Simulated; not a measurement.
# TaNH+ (triplet): one geometry, many settings at a displaced geometry (v1)

What do other methods and options give for TaNH+ (triplet) at this geometry, and how long do they take?

The runs use an electronic-structure code, Gaussian basis; the settings change from run to run.

18 further runs of the same task are left out: 2 for a known fault of the program, 6 that didn't finish, 10 set aside as unsound or not needed. Runs told in other sessions of the task aren't counted.

## 1. The geometry

The geometry is a PBE0/def2-TZVP stationary point (not a proven minimum) with its atoms shifted at random (size 0.040 Å). No spin-orbit coupling is included. Elements past krypton take def2 core potentials.

3 atoms, charge 1, spin multiplicity 3.

Atoms are counted from 1 here; the program's logs count them from 0.

Bond lengths: Ta1–N2 1.720 Å, N2–H3 1.061 Å. Angles: Ta1–N2–H3 175.4°.

## 2. BCCD on ROHF/def2-SVP

in.yaml reads:

```yaml
crystal:
  periodic: [false, false, false]
  atoms:
    - {symbol: Ta, position_ang: [-0.015433, -0.009008, 1.499368]}
    - {symbol: N, position_ang: [-0.016266, -0.025151, -0.220386]}
    - {symbol: H, position_ang: [0.031698, 0.034159, -1.278982]}
basis:
  gaussian: {orbitals: def2-SVP}
total_charge: 1
magnetization: {spin_polarized: false, initial_magnetization: 2}
correlation: {method: bccd, electrons: outside_noble_gas}
```

Launch:

```sh
dft run in.yaml --threads 1 --pin off --events-out ev --progress --plain --max-ram 2393MiB
```

Log, shortened:

```text
Functional definition: HF
  name "HF"
  cite "Fock, Z. Phys. 61, 126 (1930) doi:10.1007/BF01340294"
  parent pbe
[...]
512 factors; integrals over basis functions are off by at most 8.9e-4 eV
[...]
mean field -3022.19629658 eV, -111.0636653811 hartree, gradient 2.0e-6 eV, S^2 2.000000; 19 other end points of the search recorded, 0 dependent functions left out
[...]
determinant -3022.19629658 eV, -111.0636653811 hartree, with singles and doubles -3029.46880542 eV, -111.3309251513 hartree
determinant -3021.16822912 eV, -111.0258845988 hartree, with singles and doubles -3028.36778288 eV, -111.2904633194 hartree
determinant -3019.60645197 eV, -110.9684903472 hartree, with singles and doubles -3026.70897286 eV, -111.2295031756 hartree
determinant -3019.51750617 eV, -110.9652216492 hartree, with singles and doubles -3026.47568196 eV, -111.2209298933 hartree
determinant -3019.48926892 eV, -110.9641839495 hartree, with singles and doubles -3025.87510466 eV, -111.1988590843 hartree
determinant -3019.48780072 eV, -110.9641299940 hartree, with singles and doubles -3025.87370355 eV, -111.1988075945 hartree
determinant -3018.81517716 eV, -110.9394115342 hartree, with singles and doubles -3025.85677298 eV, -111.1981854076 hartree
determinant -3018.71438804 eV, -110.9357076023 hartree, with singles and doubles -3024.79188984 eV, -111.1590516739 hartree
determinant -3018.71417888 eV, -110.9356999160 hartree, with singles and doubles -3024.81227181 eV, -111.1598006975 hartree
5 core orbitals not correlated: weight in the atoms' cores, before any rotation towards them, 0.984 or more for the frozen orbitals, at most 0.010 for the correlated occupied ones
reference -3022.19629658 eV, -111.0636653811 hartree; 6, 4 occupied and 40, 42 virtual orbitals, 512 factors
second order -7.45176663 eV of doubles, -0.01397614 eV of singles
cycle   1  -7.17487219 eV  change    9.8e-2 eV  update   3.7e-2
[...]
cycle  12  -7.21214122 eV  change    3.2e-6 eV  update   7.3e-6
Total energy: -3029.40843780 eV, -111.3287066823 hartree
```

It took 12 s on 1 thread of Arm Neoverse V1, shared host.

From the report: correlation -7.2121 eV; largest double amplitude 0.07.

## 3. HF (ROHF)/def2-SVP

Changes to in.yaml since step 2:

```diff
@@ -7,5 +7,6 @@
 basis:
-  gaussian: {orbitals: def2-SVP}
+  gaussian: {orbitals: def2-SVP, fitting: {mean_field: def2-universal-jkfit}}
 total_charge: 1
 magnetization: {spin_polarized: false, initial_magnetization: 2}
-correlation: {method: bccd, electrons: outside_noble_gas}
+hamiltonian: {xc: hf, pseudopotentials: {relativity: scalar}}
+output: {orbitals: {seedname: orbitals}}
```

Same command.

Log, shortened:

```text
Functional definition: HF
  name "HF"
  cite "Fock, Z. Phys. 61, 126 (1930) doi:10.1007/BF01340294"
  parent pbe
[...]
322 factors; integrals over basis functions are off by at most 1.9e-1 eV
[...]
mean field -3022.93916274 eV, -111.0909652088 hartree, gradient 2.2e-6 eV, S^2 2.000000; 7 other end points of the search recorded, 0 dependent functions left out
reference -3022.93916274 eV, -111.0909652088 hartree; 11, 9 occupied and 40, 42 virtual orbitals, 322 factors
Total energy: -3022.93916274 eV, -111.0909652088 hartree
Relativity: scalar
```

It took 1.9 s on 1 thread of Arm Neoverse V1, shared host.

## 4. MP2 on UHF/def2-SVP

in.yaml reads:

```yaml
crystal:
  periodic: [false, false, false]
  atoms:
    - {symbol: Ta, position_ang: [-0.015433, -0.009008, 1.499368]}
    - {symbol: N, position_ang: [-0.016266, -0.025151, -0.220386]}
    - {symbol: H, position_ang: [0.031698, 0.034159, -1.278982]}
basis:
  gaussian: {orbitals: def2-SVP, fitting: {mean_field: def2-universal-jkfit}, point_charges: [{charge: -0.50, position_ang: [2.582, 0.129, -0.563]}]}
total_charge: 1
magnetization: {spin_polarized: true, initial_magnetization: 2}
correlation: {method: mp2, electrons: outside_noble_gas}
scf: {lower_state_search: off}
```

Same command.

Log, shortened:

```text
Functional definition: HF
  name "HF"
  cite "Fock, Z. Phys. 61, 126 (1930) doi:10.1007/BF01340294"
  parent pbe
[...]
322 factors; integrals over basis functions are off by at most 1.9e-1 eV
[...]
mean field -3024.51889163 eV, -111.1490191747 hartree, gradient 1.8e-6 eV, S^2 2.449575; 0 other end points of the search recorded, 0 dependent functions left out
5 core orbitals not correlated: weight in the atoms' cores, before any rotation towards them, 0.977 or more for the frozen orbitals, at most 0.015 for the correlated occupied ones
reference -3024.51889163 eV, -111.1490191747 hartree; 6, 4 occupied and 40, 42 virtual orbitals, 322 factors
second order -6.51042781 eV of doubles, -0.00000000 eV of singles
Total energy: -3031.02931944 eV, -111.3882729840 hartree
Checks for a lower state left out: stability, starts, cluster_reference, orbital_swaps, neighbouring_geometries, increment
```

It took 0.36 s on 1 thread of Arm Neoverse V1, shared host.

From the report: ⟨S²⟩ of the determinant 2.450 (pure triplet: 2.00).

## 5. BCCD(T) on ROHF/def2-SVP

in.yaml reads:

```yaml
crystal:
  periodic: [false, false, false]
  atoms:
    - {symbol: Ta, position_ang: [-0.015433, -0.009008, 1.499368]}
    - {symbol: N, position_ang: [-0.016266, -0.025151, -0.220386]}
    - {symbol: H, position_ang: [0.031698, 0.034159, -1.278982]}
basis:
  gaussian: {orbitals: def2-SVP}
total_charge: 1
magnetization: {spin_polarized: false, initial_magnetization: 2}
correlation: {method: bccd_t, electrons: outside_noble_gas}
scf: {lower_state_search: off}
```

Launched as before.

Log, shortened:

```text
Functional definition: HF
  name "HF"
  cite "Fock, Z. Phys. 61, 126 (1930) doi:10.1007/BF01340294"
  parent pbe
[...]
512 factors; integrals over basis functions are off by at most 8.9e-4 eV
[...]
mean field -3022.19629626 eV, -111.0636653695 hartree, gradient 1.3e-6 eV, S^2 2.000000; 0 other end points of the search recorded, 0 dependent functions left out
5 core orbitals not correlated: weight in the atoms' cores, before any rotation towards them, 0.984 or more for the frozen orbitals, at most 0.010 for the correlated occupied ones
reference -3022.19629626 eV, -111.0636653695 hartree; 6, 4 occupied and 40, 42 virtual orbitals, 512 factors
second order -7.45176713 eV of doubles, -0.01397614 eV of singles
cycle   1  -6.55695710 eV  change    9.1e-1 eV  update   1.6e-1
[...]
cycle  16  -7.21213760 eV  change    4.2e-6 eV  update   1.7e-6
perturbative correction -0.50211491 eV, -0.0184523826 hartree
Total energy: -3029.91054878 eV, -111.3471589204 hartree
Checks for a lower state left out: stability, starts, cluster_reference, orbital_swaps, neighbouring_geometries, increment
```

Wall time 1.9 s (1 thread of Arm Neoverse V1, shared host).

From the report: correlation -7.7143 eV; largest double amplitude 0.08.

## 6. BCCD(T) on ROHF/def2-SVP

Changes to in.yaml since step 5:

```diff
@@ -11,2 +11 @@
 correlation: {method: bccd_t, electrons: outside_noble_gas}
-scf: {lower_state_search: off}
```

Same command.

Log, shortened:

```text
Functional definition: HF
  name "HF"
  cite "Fock, Z. Phys. 61, 126 (1930) doi:10.1007/BF01340294"
  parent pbe
[...]
512 factors; integrals over basis functions are off by at most 8.9e-4 eV
[...]
mean field -3022.19629658 eV, -111.0636653811 hartree, gradient 2.0e-6 eV, S^2 2.000000; 19 other end points of the search recorded, 0 dependent functions left out
[...]
determinant -3022.19629658 eV, -111.0636653811 hartree, with singles and doubles -3029.46880542 eV, -111.3309251513 hartree
determinant -3021.16822912 eV, -111.0258845988 hartree, with singles and doubles -3028.36778288 eV, -111.2904633194 hartree
determinant -3019.60645197 eV, -110.9684903472 hartree, with singles and doubles -3026.70897286 eV, -111.2295031756 hartree
determinant -3019.51750617 eV, -110.9652216492 hartree, with singles and doubles -3026.47568196 eV, -111.2209298933 hartree
[...]
determinant -3018.81517716 eV, -110.9394115342 hartree, with singles and doubles -3025.85677298 eV, -111.1981854076 hartree
determinant -3018.71438804 eV, -110.9357076023 hartree, with singles and doubles -3024.79188984 eV, -111.1590516739 hartree
determinant -3018.71417888 eV, -110.9356999160 hartree, with singles and doubles -3024.81227181 eV, -111.1598006975 hartree
5 core orbitals not correlated: weight in the atoms' cores, before any rotation towards them, 0.984 or more for the frozen orbitals, at most 0.010 for the correlated occupied ones
reference -3022.19629658 eV, -111.0636653811 hartree; 6, 4 occupied and 40, 42 virtual orbitals, 512 factors
second order -7.45176663 eV of doubles, -0.01397614 eV of singles
cycle   1  -7.17487219 eV  change    9.8e-2 eV  update   3.7e-2
[...]
cycle  12  -7.21214122 eV  change    3.2e-6 eV  update   7.3e-6
perturbative correction -0.50211598 eV, -0.0184524221 hartree
Total energy: -3029.91055378 eV, -111.3471591044 hartree
```

Run time: 13 s. Hardware: 1 thread of Arm Neoverse V1, shared host.

From the report: correlation -7.7143 eV; largest double amplitude 0.07.

## 7. All runs side by side

| level | correlated | functions | energy (eV) | time |
| --- | --- | --- | --- | --- |
| BCCD on ROHF/def2-SVP | outside noble gas | 51 | -3029.4084 | 12 s |
| HF (ROHF)/def2-SVP (relativity set) |  | 51 | -3022.9392 | 1.9 s |
| MP2 on UHF/def2-SVP (beside a point charge) | outside noble gas | 51 | -3031.0293 | 0.36 s |
| BCCD(T) on ROHF/def2-SVP | outside noble gas | 51 | -3029.9105 | 1.9 s |
| BCCD(T) on ROHF/def2-SVP | outside noble gas | 51 | -3029.9106 | 13 s |

## 8. Results

| quantity | value |
| --- | --- |
| runs | 5 |
| quickest | MP2 on UHF/def2-SVP (beside a point charge), 0.36 s |
| slowest | BCCD(T) on ROHF/def2-SVP, 13 s |

What this shows: Total energies in different bases, with other cores or another treatment of relativity can't be set against each other. BCCD(T) on ROHF/def2-SVP took 36 times as long as MP2 on UHF/def2-SVP (beside a point charge); the jobs differ in more than the method.
